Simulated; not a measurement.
# Ta2C: symmetry broken, then relaxed, part 3 of 3

This session takes Ta2C and sets out to disturb the structure and relax it again and break the symmetry and see whether a relaxation comes back.

DFT PBEsol, scalar-relativistic, plane waves, PAW. Earlier steps stand in the parts before.

## Step 8: Relaxing from there

input.yaml reads:

```yaml
crystal:
  lattice:
    - [-3.0953006932, 0.0, 0.0]
    - [0.0, 0.0, -4.9210803033]
    - [0.0, -5.3612180653, 0.0]
  atoms:
    - { symbol: Ta, position: [0.5020597552, 0.7483100215, 0.1685601828] }
    - { symbol: Ta, position: [0.0020597552, 0.7483100215, 0.6685601828] }
    - { symbol: Ta, position: [0.0020597552, 0.2540624099, 0.3352268494] }
    - { symbol: Ta, position: [0.5020597552, 0.2540624099, 0.8352268494] }
    - { symbol: C, position: [-0.0041195104, -0.0023724314, -0.0037870322] }
    - { symbol: C, position: [0.4958804896, -0.0023724314, 0.4962129678] }
basis:
  ecutwfc: 420
kpoints:
  mp_grid: { grid: [12, 8, 6] }
hamiltonian:
  xc: pbesol
scf:
  occupations: { method: gaussian, width: 0.15 }
output:
  forces: true
  stress: true
  eigenvalues: true
relax:
  adjacent_minimum: "off"
  f_tol: 0.01
  max_steps: 80
  cell: { stress_tol: 0.1 }
```

Started as:

```
$ dft run input.yaml --threads 2 --pin off --max-ram 5120MiB --backend cpu --events-out ev --progress --plain --runs-dir out
```

The program printed:

```text
Warning: RAYON_NUM_THREADS=2 ignored (pool sized by the plan → 2); use --threads N
Engine: dft, aarch64-unknown-linux-gnu
Pseudopotentials: kind: paw
Pseudopotential: Ta, paw, valence charge 13, recommended cutoff 420 eV (normal), Ta.paw
Pseudopotential: C, paw, valence charge 4, recommended cutoff 420 eV (normal), C.paw
Functional definition: PBEsol
  exchange = pbesol_x
  correlation = pbesol_c
Crystal: 6 atoms, lattice volume = 81.663 Å³
Basis set: ecut = 420 eV, 1603 PW (Γ), exchange–correlation on 48×72×72 points (8 copies of the dense FFT grid, shifted against one another)
Bands: 36, of which v1, the nominal top of the filled ones, is band 30 counted from 1 (29 counted from 0)
Symmetry: 2 space group operations
Space group: P1 (ITA 1), of the structure as read, at distance tolerance 4.3e-5 Å
k-points: 292 of 576 (time reversal used)
Non-local potential: Ta, projectors of the file, l = 0: 3, l = 1: 2, l = 2: 2, l = 3: 1
Non-local potential: C, projectors of the file, l = 0: 2, l = 1: 2, l = 2: 1
PAW form: soft (Blöchl's): semilocal exchange-correlation on the pseudo side does not see the compensation charge
PAW frozen core: Ta, regenerated for the run's functional, and the local potential with it (the file was generated under x = pbe(κ = 0.804, μ = 0.2195149727645171), c = pbe(β = 0.06672455060314922))
PAW frozen core: C, regenerated for the run's functional, and the local potential with it (the file was generated under x = pbe(κ = 0.804, μ = 0.2195149727645171), c = pbe(β = 0.06672455060314922))
PAW one-centre angular grid: Ta, 590 points (default); XC on 64 Gauss nodes
PAW one-centre angular grid: C, 110 points (default); XC on 64 Gauss nodes
Initial density: superposition of atomic densities (neutral atoms: chi_scale 0, normalization atom), corrected by the library's trained network
Initial wavefunctions: pseudopotential atomic-orbital guess
Functional: x = pbesol(κ = 0.804, μ = 0.12345679012345678), c = pbesol(β = 0.046)
SCF iter   1: F=—  HF=-39723.333130 eV  |F-HF|=—  |Δ(HF+E_count)|=         —  Δρ=5.53e-3  dr2=1.77e-2  ethr=1.77e-3  ⟨swp⟩=4.9  Hψ=40733  notcnv=0
preconditioner: auto → Kerker (q_TF=auto, 2.592 Å⁻¹)  [metal: Δε(μ)=0.036 eV  Ē_g=6.716 eV  σ=0.150 eV  W_gap=0.13  n_scr=22 (ndim 8)  ℏωp=21.7 eV  f_vac=0.000  D(μ)=1.16/eV (n_scr^D=4)]
SCF iter   2: F=—  HF=-39723.329752 eV  |F-HF|=—  |Δ(HF+E_count)|=   3.38e-3  Δρ=3.38e-3  dr2=7.21e-3  ethr=2.95e-5  ⟨swp⟩=1.3  Hψ=13279  notcnv=0
SCF iter   3: F=—  HF=-39723.327930 eV  |F-HF|=—  |Δ(HF+E_count)|=   1.82e-3  Δρ=4.37e-4  dr2=1.31e-4  ethr=1.20e-5  ⟨swp⟩=2.2  Hψ=12872  notcnv=0
SCF iter   4: F=—  HF=-39723.327902 eV  |F-HF|=—  |Δ(HF+E_count)|=   2.84e-5  Δρ=1.50e-4  dr2=2.05e-5  ethr=2.18e-7  ⟨swp⟩=2.0  Hψ=14228  notcnv=0
SCF iter   5: F=—  HF=-39723.327902 eV  |F-HF|=—  |Δ(HF+E_count)|=   5.43e-7  Δρ=2.79e-5  dr2=7.09e-7  ethr=3.41e-8  ⟨swp⟩=2.0  Hψ=13560  notcnv=0
SCF iter   6: F=-39723.327902 eV  HF=-39723.327902 eV  |F-HF|=2.09e-8  |Δ(HF+E_count)|=   1.73e-7  Δρ=6.67e-6  dr2=4.09e-8  ethr=1.67e-10  ⟨swp⟩=9.0  Hψ=46275  notcnv=0
SCF 1 converged in 6 iterations: F = -39723.327902 eV  dr2 = 4.09e-8
relax step   1: F+E_penalty+E_count = -39723.32790229 eV  Δ(F+E_penalty+E_count) = +0.000e0 eV  max|allowed force component| = 5.759e-1 eV/Å  Δτ_max = 0.0000 Å  P = +0.137 GPa  Ω = 81.663 Å³  (6 SCF iters, dr2 threshold 1.00e-7 eV, accepted)
Crystal: 6 atoms, lattice volume = 81.458 Å³
Basis set: ecut = 420 eV, 1595 PW (Γ), exchange–correlation on 48×72×72 points (8 copies of the dense FFT grid, shifted against one another)
Initial density: handed on by an earlier stage of this run
Initial wavefunctions: those handed on with the density
iter 1 solved again at ethr=9.77e-6 eV; its pass at ethr=3.10e-3 eV (dr2=5.86e-3 eV) is discarded
SCF iter   1: F=—  HF=-39723.358412 eV  |F-HF|=—  |Δ(HF+E_count)|=         —  Δρ=2.86e-3  dr2=5.93e-3  ethr=9.77e-6  ⟨swp⟩=2.0  Hψ=47941  notcnv=0
preconditioner: auto → Kerker (q_TF=auto, 2.593 Å⁻¹)  [metal: Δε(μ)=0.019 eV  Ē_g=6.717 eV  σ=0.150 eV  W_gap=0.07  n_scr=22 (ndim 8)  ℏωp=21.8 eV  f_vac=0.000  D(μ)=1.13/eV (n_scr^D=4)]
SCF iter   2: F=—  HF=-39723.356925 eV  |F-HF|=—  |Δ(HF+E_count)|=   1.49e-3  Δρ=1.58e-3  dr2=1.89e-3  ethr=9.77e-6  ⟨swp⟩=1.2  Hψ=10606  notcnv=0
SCF iter   3: F=—  HF=-39723.356173 eV  |F-HF|=—  |Δ(HF+E_count)|=   7.52e-4  Δρ=1.71e-4  dr2=2.85e-5  ethr=3.15e-6  ⟨swp⟩=2.0  Hψ=14410  notcnv=0
SCF iter   4: F=—  HF=-39723.356180 eV  |F-HF|=—  |Δ(HF+E_count)|=   6.60e-6  Δρ=6.15e-5  dr2=2.97e-6  ethr=4.75e-8  ⟨swp⟩=2.0  Hψ=14591  notcnv=0
SCF iter   5: F=-39723.356179 eV  HF=-39723.356179 eV  |F-HF|=4.90e-8  |Δ(HF+E_count)|=   5.87e-7  Δρ=7.10e-6  dr2=7.25e-8  ethr=1.00e-9  ⟨swp⟩=7.1  Hψ=45347  notcnv=0
SCF 2 converged in 5 iterations: F = -39723.356179 eV  dr2 = 7.25e-8
relax step   2: F+E_penalty+E_count = -39723.35617906 eV  Δ(F+E_penalty+E_count) = -2.828e-2 eV  max|allowed force component| = 1.116e-1 eV/Å  Δτ_max = 0.0214 Å  P = +0.545 GPa  Ω = 81.458 Å³  energy of the carried Pulay correction = +2.399e-4 eV  (5 SCF iters, dr2 threshold 6.00e-7 eV, accepted)
Crystal: 6 atoms, lattice volume = 81.725 Å³
iter 1 solved again at ethr=1.10e-6 eV; its pass at ethr=3.10e-3 eV (dr2=6.62e-4 eV) is discarded
SCF iter   1: F=—  HF=-39723.357957 eV  |F-HF|=—  |Δ(HF+E_count)|=         —  Δρ=8.96e-4  dr2=6.20e-4  ethr=1.10e-6  ⟨swp⟩=2.2  Hψ=51663  notcnv=0
preconditioner: auto → Kerker (q_TF=auto, 2.591 Å⁻¹)  [metal: Δε(μ)=0.015 eV  Ē_g=6.708 eV  σ=0.150 eV  W_gap=0.06  n_scr=22 (ndim 8)  ℏωp=21.7 eV  f_vac=0.000  D(μ)=1.16/eV (n_scr^D=4)]
SCF iter   2: F=—  HF=-39723.357833 eV  |F-HF|=—  |Δ(HF+E_count)|=   1.24e-4  Δρ=4.97e-4  dr2=2.05e-4  ethr=1.03e-6  ⟨swp⟩=1.0  Hψ=10512  notcnv=0
SCF iter   3: F=—  HF=-39723.357779 eV  |F-HF|=—  |Δ(HF+E_count)|=   5.39e-5  Δρ=7.07e-5  dr2=1.04e-5  ethr=3.42e-7  ⟨swp⟩=2.0  Hψ=14543  notcnv=0
SCF iter   4: F=—  HF=-39723.357776 eV  |F-HF|=—  |Δ(HF+E_count)|=   2.63e-6  Δρ=2.46e-5  dr2=8.55e-7  ethr=1.74e-8  ⟨swp⟩=2.0  Hψ=14342  notcnv=0
SCF iter   5: F=-39723.357776 eV  HF=-39723.357776 eV  |F-HF|=1.62e-8  |Δ(HF+E_count)|=   2.31e-7  Δρ=6.02e-6  dr2=2.85e-8  ethr=1.00e-9  ⟨swp⟩=6.3  Hψ=40674  notcnv=0
SCF 3 converged in 5 iterations: F = -39723.357776 eV  dr2 = 2.85e-8
relax step   3: F+E_penalty+E_count = -39723.35777625 eV  Δ(F+E_penalty+E_count) = -1.597e-3 eV  max|allowed force component| = 7.207e-3 eV/Å  Δτ_max = 0.0055 Å  P = -0.236 GPa  Ω = 81.725 Å³  energy of the carried Pulay correction = -7.229e-5 eV  (5 SCF iters, dr2 threshold 6.00e-7 eV, accepted)
Crystal: 6 atoms, lattice volume = 81.644 Å³
iter 1 solved again at ethr=2.12e-8 eV; its pass at ethr=3.10e-3 eV (dr2=1.27e-5 eV) is discarded
SCF iter   1: F=—  HF=-39723.357954 eV  |F-HF|=—  |Δ(HF+E_count)|=         —  Δρ=1.45e-4  dr2=1.26e-5  ethr=2.12e-8  ⟨swp⟩=3.2  Hψ=57165  notcnv=0
preconditioner: auto → Kerker (q_TF=auto, 2.592 Å⁻¹)  [metal: Δε(μ)=0.021 eV  Ē_g=6.712 eV  σ=0.150 eV  W_gap=0.08  n_scr=22 (ndim 8)  ℏωp=21.7 eV  f_vac=0.000  D(μ)=1.15/eV (n_scr^D=4)]
SCF iter   2: F=—  HF=-39723.357964 eV  |F-HF|=—  |Δ(HF+E_count)|=   9.62e-6  Δρ=7.69e-5  dr2=3.77e-6  ethr=2.09e-8  ⟨swp⟩=2.0  Hψ=12739  notcnv=0
SCF iter   3: F=-39723.357963 eV  HF=-39723.357963 eV  |F-HF|=1.30e-7  |Δ(HF+E_count)|=   9.57e-7  Δρ=1.46e-5  dr2=2.25e-7  ethr=5.96e-10  ⟨swp⟩=3.9  Hψ=44518  notcnv=0
SCF 4 converged in 3 iterations: F = -39723.357963 eV  dr2 = 2.25e-7
relax step   4: F+E_penalty+E_count = -39723.35796292 eV  Δ(F+E_penalty+E_count) = -1.867e-4 eV  max|allowed force component| = 2.609e-3 eV/Å  Δτ_max = 0.0008 Å  P = +0.028 GPa  Ω = 81.644 Å³  energy of the carried Pulay correction = +2.303e-5 eV  (3 SCF iters, dr2 threshold 3.57e-7 eV, accepted)
Initial wavefunctions: pseudopotential atomic-orbital guess (no wavefunctions were taken with the density)
iter 1 solved again at ethr=1.23e-8 eV; its pass at ethr=3.10e-3 eV (dr2=7.38e-6 eV) is discarded
SCF iter   1: F=—  HF=-39723.357929 eV  |F-HF|=—  |Δ(HF+E_count)|=         —  Δρ=1.45e-5  dr2=2.24e-7  ethr=1.23e-8  ⟨swp⟩=4.1  Hψ=76170  notcnv=0
SCF iter   2: F=—  HF=-39723.357941 eV  |F-HF|=—  |Δ(HF+E_count)|=   1.21e-5  Δρ=9.14e-6  dr2=1.00e-7  ethr=3.74e-10  ⟨swp⟩=1.5  Hψ=11148  notcnv=0
SCF iter   3: F=—  HF=-39723.357941 eV  |F-HF|=—  |Δ(HF+E_count)|=   2.74e-8  Δρ=1.53e-6  dr2=2.33e-9  ethr=1.67e-10  ⟨swp⟩=2.0  Hψ=13735  notcnv=0
SCF iter   4: F=—  HF=-39723.357941 eV  |F-HF|=—  |Δ(HF+E_count)|=  7.57e-10  Δρ=5.33e-7  dr2=2.69e-10  ethr=1.00e-12  ⟨swp⟩=6.5  Hψ=43817  notcnv=0
SCF iter   5: F=-39723.357941 eV  HF=-39723.357941 eV  |F-HF|=7.28e-12  |Δ(HF+E_count)|=  5.82e-11  Δρ=1.70e-7  dr2=2.11e-11  ethr=1.00e-12  ⟨swp⟩=4.5  Hψ=33594  notcnv=0
SCF 5 converged in 5 iterations: F = -39723.357941 eV  dr2 = 2.11e-11
relax step   5: F+E_penalty+E_count = -39723.35794093 eV  Δ(F+E_penalty+E_count) = +2.200e-5 eV  max|allowed force component| = 2.333e-3 eV/Å  Δτ_max = 0.0000 Å  P = +0.028 GPa  Ω = 81.644 Å³  stress off target by 4.79e-2 GPa  SCF on the basis re-selected at this cell (its energy is not comparable with the rows above)  (5 SCF iters)
basis re-selected at this cell: Δ(F+E_penalty+E_count) = +2.200e-5 eV, ΔP = -0.000 GPa vs the last step (what re-selecting the basis moved, of the pressure what is left beyond the Pulay correction that the steps carried, after the strain that the cell walked since its last selection, with what the two solves' SCF thresholds leave and, on support functions, any second-order correction that the steps lacked; it is no measure of the basis error at this ecutwfc). This SCF's stress stands 4.79e-2 GPa from its target on what of the cell is left free (relax.cell.stress_tol is 1.00e-1 GPa) and its largest allowed force component is 2.33e-3 eV/Å (relax.f_tol is 1.00e-2 eV/Å): within both
SCF converged after 5 iterations
Free energy (F): -39723.357941 eV
Harris-Foulkes:  -39723.357941 eV  (|F-HF|=7.28e-12)
Internal energy: -39723.344963 eV  (E = F + TS)
E sigma→0 (E₀):  -39723.351452 eV
Entropy (-TS):   -0.012978 eV (-2.163 meV/atom)
Fermi energy:    18.599139 eV
--- Per-component energies (eV) ---
  E_band       = -374.591068
  E_kinetic    = 1645.024130
  E_local      = -2351.602371  (includes V_loc(G=0)·N_el)
  E_nonlocal   = 121.045847
  E_hartree    = 812.062947
  E_xc         = -966.820030
  E_vxc        = -938.328634  (∫ρ·V_xc dr)
  E_paw        = -33280.840239  (= ΣΔE_a)
  E_vpaw       = -474.856434  (= ΣTr[D̂ρ^β])
  E_aug_tail   = 0.000533  (compensation charges beyond the density's cutoff)
  E_ewald      = -5703.112566
  E_core_change = 0.896787  (= ΣΔE_core)
  E_smearing   = -0.012978  (= −TS)
  E_closure    = 0.000000  (closes the sum)
  Σ components = -39723.357941   (vs F -39723.357941, Δ=0.00e0)
--- Forces (eV/Å), atoms counted from 1 ---
  atom   1  Ta     0.00003938    -0.00181320     0.00099393
  atom   2  Ta     0.00003938    -0.00181320     0.00099393
  atom   3  Ta    -0.00151905    -0.00042242    -0.00233311
  atom   4  Ta    -0.00151905    -0.00042242    -0.00233311
  atom   5  C      0.00147969     0.00223567     0.00133918
  atom   6  C      0.00147969     0.00223567     0.00133918
  max |Σ_I F_I| component: 9.89e-8 eV/Å
--- Stress (GPa, compression-positive) ---
        0.029017       0.006052       0.004205
        0.006052       0.007190       0.001807
        0.004205       0.001806       0.046684
  P = ⅓ Tr σ = 0.0276 GPa (0.276 kbar)
--- Band table (eV; the first three rows and the last of 292) ---
  k-point 0: bands = ["-49.1362", "-49.0738", "-49.0638", "-49.0496", "-16.1594", "-16.0790", "-15.9079", "-15.7564", "-15.6416", "-15.4569", "-15.4429", "-15.4427", "-15.4100", "-15.3259", "-15.3257", "-15.2399", "5.5928", "7.3764", "11.7079", "11.8017", "14.2328", "14.5637", "14.8219", "14.9804", "14.9818", "15.5948", "16.7806", "18.3551", "18.5828", "19.1020", "19.1029", "19.7193", "19.7235", "20.9715", "20.9729", "21.4788"]
  k-point 1: bands = ["-49.1326", "-49.0793", "-49.0623", "-49.0493", "-16.1397", "-16.0381", "-15.8728", "-15.7985", "-15.6295", "-15.4860", "-15.4581", "-15.4253", "-15.4035", "-15.3681", "-15.3297", "-15.2473", "5.7281", "7.2875", "11.8672", "11.9069", "14.1475", "14.3231", "14.6211", "14.9793", "15.0047", "15.9740", "16.7391", "18.1897", "18.4828", "18.7457", "19.3004", "19.3718", "19.4788", "21.2559", "21.4116", "21.4315"]
  k-point 2: bands = ["-49.1224", "-49.0923", "-49.0585", "-49.0503", "-16.0835", "-15.9351", "-15.8847", "-15.7685", "-15.6035", "-15.5956", "-15.4975", "-15.4805", "-15.3861", "-15.3652", "-15.3428", "-15.2704", "6.0931", "7.0103", "12.1081", "12.4366", "13.4394", "13.8463", "14.7693", "15.0198", "15.3960", "16.1530", "16.6862", "17.4970", "17.9195", "18.4322", "19.3246", "19.6013", "19.8789", "20.4181", "21.1704", "21.7768"]
  k-point 291: bands = ["-49.0620", "-49.0620", "-49.0615", "-49.0614", "-16.1300", "-16.1300", "-16.1023", "-16.1023", "-15.5355", "-15.5354", "-15.5189", "-15.5188", "-15.4873", "-15.4872", "-15.4661", "-15.4661", "7.2543", "7.2544", "11.7818", "11.7819", "13.9500", "13.9504", "15.0107", "15.0115", "16.0426", "16.0429", "17.4317", "17.4321", "17.6063", "17.6064", "20.1254", "20.1264", "20.1413", "20.1418", "22.9474", "22.9476"]
--- Relaxed structure (4 steps of the walk, 4 accepted, 1 SCFs on fresh bases) ---
  F+E_penalty+E_count = -39723.35794093 eV   max|allowed force component| = 2.333e-3 eV/Å   (the final SCF, on the basis selected at the relaxed cell)
  cell:  # Å, volume = 81.6436 Å³
    - [-3.0955366376444755, 6.796577652435593e-5, 2.198726109336739e-5]
    - [3.4956564229055136e-5, -0.0011416444942628748, -4.919495504676282]
    - [0.00011772017811549516, -5.361242879456133, -0.0012437523286681633]
  atoms:
    - { symbol: Ta, position: [0.5000109916939349, 0.7469913738922795, 0.16673218646971477] }
    - { symbol: Ta, position: [1.099169393506406e-5, 0.7469913738922794, 0.6667321864697147] }
    - { symbol: Ta, position: [-2.7764382363931326e-5, 0.2529985384921211, 0.33325308048445407] }
    - { symbol: Ta, position: [0.49997223561763593, 0.2529985384921211, 0.8332530804844539] }
    - { symbol: C, position: [1.6772688428867608e-5, 1.0087615599322135e-5, 1.4733045831205168e-5] }
    - { symbol: C, position: [0.5000167726884287, 1.0087615599322156e-5, 0.5000147330458311] }
```

Run time: 3.3 min. Hardware: 2 threads of Arm Neoverse V1, shared host; peak memory 0.88 GiB.

The steps of the relaxation:

```csv
step,E - E(step 1) (eV/cell),largest force component (eV/Å),pressure (GPa),volume (Å³)
1,0.0000,0.5759,0.14,81.66
2,-0.0283,0.1116,0.55,81.46
3,-0.0299,0.0072,-0.24,81.73
4,-0.0301,0.0026,0.03,81.64
5,-0.0300,0.0023,0.03,81.64
```

Step 1 is the start. Step 5 repeats the geometry before it on a plane-wave basis chosen anew for that cell, so its energy need not be comparable with the rows above.

|  | before | after | change |
| --- | --- | --- | --- |
| a (Å) | 3.095 | 3.096 | 0.0 % |
| b (Å) | 4.921 | 4.919 | 0.0 % |
| c (Å) | 5.361 | 5.361 | 0.0 % |
| α (°) | 90.00 | 89.97 | 0.0 % |
| volume (Å³/atom) | 13.61 | 13.61 | 0.0 % |
| shortest distance (Å) | 2.143 | 2.178 | +1.6 % |
| space group (0.01 Å) | P1 | P-3m1 | changed |

## Step 9: Results

The summary covers parts 1 to 3. Changes of volume or cell count from the first structure of part 1.

| quantity | value |
| --- | --- |
| cost of the disturbance (symmetry broken, then relaxed, step 3) | 301.6 meV/atom |
| end of the relaxation, from the reference (symmetry broken, then relaxed, step 3) | -0.0 meV/atom |
| final space group (symmetry broken, then relaxed, step 3) | P-3m1 (tolerance 0.05 Å; reference P-3m1) |
| volume change (symmetry broken, then relaxed, step 3) | -0.02 % |
| cost of the disturbance (symmetry broken, then relaxed, step 6) | 5.0 meV/atom |
| end of the relaxation, from the reference (symmetry broken, then relaxed, step 6) | -0.0 meV/atom |
| final space group (symmetry broken, then relaxed, step 6) | P-3m1 (tolerance 0.05 Å; reference P-3m1) |
| volume change (symmetry broken, then relaxed, step 6) | -0.02 % |

What this shows: Symmetry broken, then relaxed, step 3: it comes back to the reference (within 1.5 meV/atom), so the structure resists this disturbance. Symmetry broken, then relaxed, step 6: it comes back to the reference (within 1.5 meV/atom), so the structure resists this disturbance. The runs treat Ta without spin-orbit coupling.
